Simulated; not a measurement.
Runs of the program on InPt. It takes space group R-3m (No. 166, trigonal). The conventional cell has a = 3.165 Å, b = 3.165 Å, c = 12.986 Å, α = 90.00°, β = 90.00°, γ = 120.00°. Pt (site symmetry -3m) has 6 In at 2.83 Å and 6 Pt at 3.16 Å as nearest neighbours. Around In (site symmetry -3m) lie 6 Pt at 2.83 Å and 6 In at 3.16 Å. The cell comes from a database or a generator and needn't be the stable form of this composition.

| task | level | spin | cell | k mesh | cutoff (eV) | points for each segment of the path | gap on the mesh (eV) | pressure (GPa) |
| --- | --- | --- | --- | --- | --- | --- | --- | --- |
| relaxation of cell and atoms | HSE03 | off | relaxed | 5 × 5 × 5 | 420 | - | none | 0.0 |
| single point | PBE0 | SOC, no magnetisation | as given | 4 × 4 × 4 | 420 | - | none | -5.3 |
| single point | r2SCAN0 | off | as given | 5 × 5 × 5 | 500 | - | none | -7.4 |
| single point | r2SCANh | off | as given | 5 × 5 × 5 | 500 | - | none | -5.4 |
| band structure | HSE03 | off | as given | 5 × 5 × 5 | 420 | 4 | none | (a) |

Alike in all rows: potentials or basis built-in PAW; smearing fermi-dirac 0.05 eV; the mesh is coarse, so values aren't converged.

Question: Estimate the missing entries.

Answer: (a) -4.2.

Caveats: all runs use coarse meshes; the PAW data sets come from PBE, with cores solved anew for the run's functional, which leaves a small shift of forces and pressure; the thresholds are loose for stress (some runs); the plane-wave basis is chosen anew once the cell has moved, so the energies of steps on either side of that aren't comparable (some runs); spin-orbit coupling is left out, which moves the levels of the heavy elements (some runs).

A k mesh can miss the band edges, and rows without SOC leave out spin-orbit coupling on In, Pt.

A gap of «none» marks a metal or a gap under the smearing width.

Wall times with 2 atoms in the input: r2SCAN0 single point, 15 s; r2SCANh single point, 40 s; PBE0 single point with spin-orbit coupling, 42 s; HSE03 band structure, 45 s; HSE03 cell relaxation, 59 s. They ran on one NVIDIA H100 GPU, with 2 threads of AMD EPYC 7R13 (Zen 3). This isn't a like-for-like benchmark. The hosts were shared, so the times are rough. The program was a development build.
